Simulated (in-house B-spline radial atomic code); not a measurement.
**Md⁶⁴⁺: excited configurations**

Wanted: excitation energies of Md⁶⁴⁺ as differences of total energies (ΔSCF).

Program: in-house B-spline radial atomic code version 1. Level of theory: Dirac-Hartree-Fock, average of configuration, Fermi nucleus, basis-set limit. These are calculated values, not measurements, unless marked.

**1. What is computed**

| Item | Value |
| --- | --- |
| element | mendelevium (Z = 101) |
| charge | +64 |
| electrons | 37 |
| configuration | [Kr] 4d1 |
| Hamiltonian | Dirac-Coulomb |
| nucleus | Fermi, rms radius 5.892 fm |

The outer shells:

[Kr] 4d1
```
[Kr] core
4d [↑ ][  ][  ][  ][  ]
```

The boxes draw the filling by Hund's rule, which heavy ions in jj coupling don't follow; these runs average over all states of the configuration.

Settings, as recorded:

```ini
Z = 101
electrons = 37.0
configuration = [Kr] 4d1
hamiltonian = dirac
method = hf
spin_polarised = False
nucleus = fermi
rms_radius = 5.892056891708521
mass_number = 258
atomic_mass = 258.098433634
speed_of_light = 137.035999084
```

This reference run was done before. Its total energy is -32316.550277 hartree, and its levels are (the highest eight at most):

```
orbital  occupation  energy (eV)  <r> (bohr)
  3p3/2           4     -9346.41      0.1363
  3d3/2           4     -8717.80      0.1170
  3d5/2           6     -8427.08      0.1225
  4s1/2           2     -5357.22      0.2528
  4p1/2           2     -5154.80      0.2475
  4p3/2           4     -4641.22      0.2753
  4d3/2         0.4     -4376.33      0.2616
  4d5/2         0.6     -4277.11      0.2689
```

**2. Configuration [Ar] 3d9 4s2 4p6 4d1 5p1**

Settings: those of step 1 with these lines changed.

```diff
@@ -2,3 +2,3 @@
 electrons = 37.0
-configuration = [Kr] 4d1
+configuration = [Ar] 3d9 4s2 4p6 4d1 5p1
 hamiltonian = dirac
```

Main fields of the result record, rounded:

```text
{
  "status": "converged",
  "scf [iteration, energy, orbital gradient]": [
    [1, -31933.6574163, 15.3],
    [2, -32105.7746524, 1.55],
    [3, -32107.9496951, 0.685],
    [4, -32108.3713627, 0.302],
    [5, -32108.470507, 0.0366],
    [6, -32108.4720495, 0.00019],
    [7, -32108.4720495, 3.19e-06],
    [8, -32108.4720495, 3.49e-08]
  ],
  "energy [hartree]": {"total": -32108.4720495, "kinetic": 42635.7200989, "nuclear": -79646.0306259, "coulomb": 5284.56384277, "exact_exchange": -382.725365259},
  "breit [hartree]": {"gaunt": 56.35544, "retardation": -5.688413, "frequency_dependence": -1.595835},
  "qed [hartree]": {"self_energy": 51.61281, "uehling": -15.03928, "wichmann_kroll": 0.8814949},
  "recoil [hartree]": 0.03950993,
  "total_with_corrections [hartree]": -32021.9063316,
  "orbitals [hartree, bohr; first row names the columns]": [
    ["name", "occ", "eps", "<r>"],
    ["1s1/2", 2.0, -5540.3646, 0.011812],
    ["2s1/2", 2.0, -1201.4063, 0.04857],
    ["2p1/2", 2.0, -1166.8162, 0.038772],
    ["2p3/2", 4.0, -939.77315, 0.050204],
    ["3s1/2", 2.0, -418.59516, 0.12518],
    ["3p1/2", 2.0, -403.29557, 0.11677],
    ["3p3/2", 4.0, -347.03946, 0.13577],
    ["3d3/2", 3.6, -324.61536, 0.11639],
    ["3d5/2", 5.4, -313.82266, 0.12184],
    ["4s1/2", 2.0, -198.74554, 0.25135],
    ["4p1/2", 2.0, -191.38219, 0.24593],
    ["4p3/2", 4.0, -172.22579, 0.27354],
    ["4d3/2", 0.4, -162.62022, 0.25953],
    ["4d5/2", 0.6, -158.90319, 0.26683],
    ["5p1/2", 0.33333, -111.248, 0.42569],
    ["5p3/2", 0.66667, -102.80782, 0.46208]
  ],
  "sum_r [bohr^k]": {"-1": 788.8977, "1": 5.305593, "2": 1.253856},
  "energy_minus_base [hartree]": 208.078227,
  "energy_minus_base_with_corrections [hartree]": 207.797541
}
```

Run time: 0.61 s. Hardware: 1 thread, shared host.

energy_minus_base is the energy less that of the reference run.

**3. [Ar] 3d10 4s2 4p5 4d1 8f1**

Settings: those of step 2 with these lines changed.

```diff
@@ -2,3 +2,3 @@
 electrons = 37.0
-configuration = [Ar] 3d9 4s2 4p6 4d1 5p1
+configuration = [Ar] 3d10 4s2 4p5 4d1 8f1
 hamiltonian = dirac
```

From the record:

```text
{
  "status": "converged",
  "scf [iteration, energy, orbital gradient]": [
    [1, -31995.8523351, 16.4],
    [2, -32171.343818, 1.78],
    [3, -32173.6499047, 0.782],
    [4, -32174.0960665, 0.344],
    [5, -32174.2004774, 0.0425],
    [6, -32174.2021562, 0.00032],
    [7, -32174.2021562, 3e-06],
    [8, -32174.2021562, 5.64e-08]
  ],
  "energy [hartree]": {"total": -32174.2021562, "kinetic": 42660.1420244, "nuclear": -79768.1262864, "coulomb": 5322.40538596, "exact_exchange": -388.62328023},
  "breit [hartree]": {"gaunt": 56.39211, "retardation": -5.681152, "frequency_dependence": -1.57644},
  "qed [hartree]": {"self_energy": 51.53239, "uehling": -15.02468, "wichmann_kroll": 0.8804847},
  "recoil [hartree]": 0.03946799,
  "total_with_corrections [hartree]": -32087.6399797,
  "orbitals [hartree, bohr; first row names the columns]": [
    ["name", "occ", "eps", "<r>"],
    ["1s1/2", 2.0, -5538.7976, 0.011811],
    ["2s1/2", 2.0, -1199.3415, 0.048577],
    ["2p1/2", 2.0, -1164.781, 0.03878],
    ["2p3/2", 4.0, -937.72644, 0.050227],
    ["3s1/2", 2.0, -417.71461, 0.12545],
    ["3p1/2", 2.0, -402.31739, 0.11715],
    ["3p3/2", 4.0, -346.36522, 0.13629],
    ["3d3/2", 4.0, -323.39976, 0.11682],
    ["3d5/2", 6.0, -312.68726, 0.12232],
    ["4s1/2", 2.0, -198.92078, 0.25207],
    ["4p1/2", 1.6667, -191.72728, 0.24666],
    ["4p3/2", 3.3333, -172.73459, 0.27417],
    ["4d3/2", 0.4, -162.99066, 0.26051],
    ["4d5/2", 0.6, -159.31396, 0.26775],
    ["8f5/2", 0.42857, -34.549442, 1.3177],
    ["8f7/2", 0.57143, -34.415375, 1.3234]
  ],
  "sum_r [bohr^k]": {"-1": 790.1063, "1": 6.045806, "2": 2.935871},
  "energy_minus_base [hartree]": 142.34812,
  "energy_minus_base_with_corrections [hartree]": 142.063893
}
```

Run time: 0.81 s. Hardware: 1 thread, shared host.

**4. [Kr] 8g1**

Settings: those of step 3 with these lines changed.

```diff
@@ -2,3 +2,3 @@
 electrons = 37.0
-configuration = [Ar] 3d10 4s2 4p5 4d1 8f1
+configuration = [Kr] 8g1
 hamiltonian = dirac
```

From the record:

```text
{
  "status": "converged",
  "scf [iteration, energy, orbital gradient]": [
    [1, -32012.8694601, 14.9],
    [2, -32189.220641, 1.51],
    [3, -32191.0950858, 0.67],
    [4, -32191.4653646, 0.298],
    [5, -32191.5549448, 0.0341],
    [6, -32191.5561297, 0.000167],
    [7, -32191.5561297, 6.54e-06],
    [8, -32191.5561297, 7.78e-08]
  ],
  "energy [hartree]": {"total": -32191.5561297, "kinetic": 42702.7628654, "nuclear": -79828.5643626, "coulomb": 5326.52331336, "exact_exchange": -392.277945852},
  "breit [hartree]": {"gaunt": 56.54767, "retardation": -5.698776, "frequency_dependence": -1.59006},
  "qed [hartree]": {"self_energy": 51.57607, "uehling": -15.03122, "wichmann_kroll": 0.880975},
  "recoil [hartree]": 0.0394972,
  "total_with_corrections [hartree]": -32104.8319685,
  "orbitals [hartree, bohr; first row names the columns]": [
    ["name", "occ", "eps", "<r>"],
    ["1s1/2", 2.0, -5538.3941, 0.011811],
    ["2s1/2", 2.0, -1199.3338, 0.04858],
    ["2p1/2", 2.0, -1164.7302, 0.038781],
    ["2p3/2", 4.0, -937.7366, 0.050226],
    ["3s1/2", 2.0, -417.75594, 0.12543],
    ["3p1/2", 2.0, -402.38452, 0.11704],
    ["3p3/2", 4.0, -346.41468, 0.13612],
    ["3d3/2", 4.0, -323.41505, 0.11682],
    ["3d5/2", 6.0, -312.69865, 0.1223],
    ["4s1/2", 2.0, -199.09889, 0.25207],
    ["4p1/2", 2.0, -191.64961, 0.24675],
    ["4p3/2", 4.0, -172.63651, 0.27435],
    ["8g7/2", 0.44444, -33.646638, 1.2922],
    ["8g9/2", 0.55556, -33.586797, 1.295]
  ],
  "sum_r [bohr^k]": {"-1": 790.7048, "1": 6.018562, "2": 2.862467},
  "energy_minus_base [hartree]": 124.994147,
  "energy_minus_base_with_corrections [hartree]": 124.871904
}
```

Wall time 0.67 s (1 thread, shared host).

**5. Configuration [Ar] 3d9 4s2 4p6 4d1 8f1**

Settings: those of step 4 with these lines changed.

```diff
@@ -2,3 +2,3 @@
 electrons = 37.0
-configuration = [Kr] 8g1
+configuration = [Ar] 3d9 4s2 4p6 4d1 8f1
 hamiltonian = dirac
```

From the record:

```text
{
  "status": "converged",
  "scf [iteration, energy, orbital gradient]": [
    [1, -31861.4067542, 15.0],
    [2, -32034.952357, 1.55],
    [3, -32036.9149446, 0.689],
    [4, -32037.3015181, 0.306],
    [5, -32037.3944563, 0.0354],
    [6, -32037.3957358, 0.000199],
    [7, -32037.3957358, 3.1e-06],
    [8, -32037.3957358, 5.91e-08]
  ],
  "energy [hartree]": {"total": -32037.3957358, "kinetic": 42551.4380894, "nuclear": -79433.0177505, "coulomb": 5226.1020916, "exact_exchange": -381.918166316},
  "breit [hartree]": {"gaunt": 56.21717, "retardation": -5.666114, "frequency_dependence": -1.589707},
  "qed [hartree]": {"self_energy": 51.59491, "uehling": -15.03735, "wichmann_kroll": 0.8813326},
  "recoil [hartree]": 0.03947667,
  "total_with_corrections [hartree]": -31950.9560122,
  "orbitals [hartree, bohr; first row names the columns]": [
    ["name", "occ", "eps", "<r>"],
    ["1s1/2", 2.0, -5542.4003, 0.011811],
    ["2s1/2", 2.0, -1203.2156, 0.048565],
    ["2p1/2", 2.0, -1168.6633, 0.038769],
    ["2p3/2", 4.0, -941.56683, 0.050199],
    ["3s1/2", 2.0, -420.1829, 0.12515],
    ["3p1/2", 2.0, -404.89401, 0.11674],
    ["3p3/2", 4.0, -348.60134, 0.13573],
    ["3d3/2", 3.6, -326.22597, 0.11634],
    ["3d5/2", 5.4, -315.42149, 0.12179],
    ["4s1/2", 2.0, -200.10291, 0.25116],
    ["4p1/2", 2.0, -192.7392, 0.24574],
    ["4p3/2", 4.0, -173.54227, 0.27322],
    ["4d3/2", 0.4, -163.98044, 0.25917],
    ["4d5/2", 0.6, -160.25249, 0.26645],
    ["8f5/2", 0.42857, -34.617797, 1.3151],
    ["8f7/2", 0.57143, -34.482364, 1.3208]
  ],
  "sum_r [bohr^k]": {"-1": 786.7886, "1": 6.170859, "2": 2.983268},
  "energy_minus_base [hartree]": 279.154541,
  "energy_minus_base_with_corrections [hartree]": 278.74786
}
```

Run time: 0.81 s. Hardware: 1 thread, shared host.

**6. Run with [Kr] 4f1**

Settings: those of step 5 with these lines changed.

```diff
@@ -2,3 +2,3 @@
 electrons = 37.0
-configuration = [Ar] 3d9 4s2 4p6 4d1 8f1
+configuration = [Kr] 4f1
 hamiltonian = dirac
```

From the record:

```text
{
  "status": "converged",
  "scf [iteration, energy, orbital gradient]": [
    [1, -32124.5852379, 14.9],
    [2, -32300.3877619, 1.53],
    [3, -32302.4787668, 0.676],
    [4, -32302.8856724, 0.298],
    [5, -32302.9821632, 0.0358],
    [6, -32302.9835862, 0.000155],
    [7, -32302.9835862, 7.22e-06],
    [8, -32302.9835862, 5.91e-08]
  ],
  "energy [hartree]": {"total": -32302.9835862, "kinetic": 42811.7736689, "nuclear": -80159.7989953, "coulomb": 5439.30715852, "exact_exchange": -394.26541841},
  "breit [hartree]": {"gaunt": 56.60415, "retardation": -5.713811, "frequency_dependence": -1.588657},
  "qed [hartree]": {"self_energy": 51.56512, "uehling": -15.0288, "wichmann_kroll": 0.8808335},
  "recoil [hartree]": 0.03946411,
  "total_with_corrections [hartree]": -32216.2252974,
  "orbitals [hartree, bohr; first row names the columns]": [
    ["name", "occ", "eps", "<r>"],
    ["1s1/2", 2.0, -5535.0771, 0.011811],
    ["2s1/2", 2.0, -1195.95, 0.048579],
    ["2p1/2", 2.0, -1161.3604, 0.03878],
    ["2p3/2", 4.0, -934.35176, 0.050226],
    ["3s1/2", 2.0, -414.50715, 0.12551],
    ["3p1/2", 2.0, -399.11644, 0.11712],
    ["3p3/2", 4.0, -343.23567, 0.13626],
    ["3d3/2", 4.0, -320.1689, 0.11695],
    ["3d5/2", 6.0, -309.47089, 0.12245],
    ["4s1/2", 2.0, -196.64492, 0.2529],
    ["4p1/2", 2.0, -189.17595, 0.24764],
    ["4p3/2", 4.0, -170.33696, 0.2755],
    ["4f5/2", 0.42857, -145.73085, 0.2401],
    ["4f7/2", 0.57143, -144.59095, 0.24332]
  ],
  "sum_r [bohr^k]": {"-1": 793.9843, "1": 4.977083, "2": 1.039771},
  "energy_minus_base [hartree]": 13.5666903,
  "energy_minus_base_with_corrections [hartree]": 13.478575
}
```

Wall time 0.61 s (1 thread, shared host).

Radial density 4πr²n(r) and radial functions P(r) = rR(r):

```
r (bohr)      4πr²n    4p3/2   4f7/2
 0.00101      39.14   0.0103  0.0000
 0.00144      58.37   0.0195  0.0000
 0.00207      84.30   0.0370  0.0000
 0.00298      115.1   0.0695  0.0000
 0.00427      144.8   0.1268  0.0000
 0.00613      164.1   0.2250  0.0001
 0.00880      163.8   0.3815  0.0005
  0.0126      149.0   0.6028  0.0019
  0.0181      146.5   0.8608  0.0069
  0.0260      176.4   1.0301  0.0240
  0.0373      196.6   0.8654  0.0768
  0.0536      161.9   0.1241  0.2238
  0.0769      155.9  -0.9806  0.5650
   0.110      180.2  -1.3929  1.1770
   0.158      104.6  -0.0610  1.9187
   0.227      59.34   1.9219  2.1984
   0.326      31.62   2.0109  1.5290
   0.468      3.061   0.6965  0.5202
   0.672    0.02666   0.0682  0.0627
   0.964  9.364e-06   0.0012  0.0017
```

Clear maxima of the radial density (full grid of the record): 0.0073, 0.037, 0.11 bohr.

**7. All configurations in order**

| net move | configuration | energy above the reference (eV) | with Breit, QED, recoil (eV) | largest <r> (bohr) |
| --- | --- | --- | --- | --- |
| 4d → 4f | [Kr] 4f1 | 369.17 | 366.77 | 0.276 |
| 4d → 8g | [Kr] 8g1 | 3401.26 | 3397.94 | 1.30 |
| 4p → 8f | [Ar] 3d10 4s2 4p5 4d1 8f1 | 3873.49 | 3865.76 | 1.32 |
| 3d → 5p | [Ar] 3d9 4s2 4p6 4d1 5p1 | 5662.10 | 5654.46 | 0.462 |
| 3d → 8f | [Ar] 3d9 4s2 4p6 4d1 8f1 | 7596.18 | 7585.12 | 1.32 |

Quantum defects of the promoted electron, δ = n − ζ/√(−2ε) with ζ = 65 and ε its orbital energy in hartree:

| promotion | δ |
| --- | --- |
| 4d → 8g | 0.072 |
| 4p → 8f | 0.172 |
| 3d → 5p | 0.528 |
| 3d → 8f | 0.179 |

**Reading.** At the bottom stands 4d → 4f (369.17 eV), at the top 3d → 8f (7596.18 eV). Of those tabulated, the defect is largest for 5p (0.53) and least for 8g (0.07); at this charge much of the defect is relativistic. Two partly filled shells share a symmetry and can mix in the average, which may lower the energy, for: 3d → 5p; 3d → 8f. These are averages over configurations, without correlation, not spectroscopic levels.
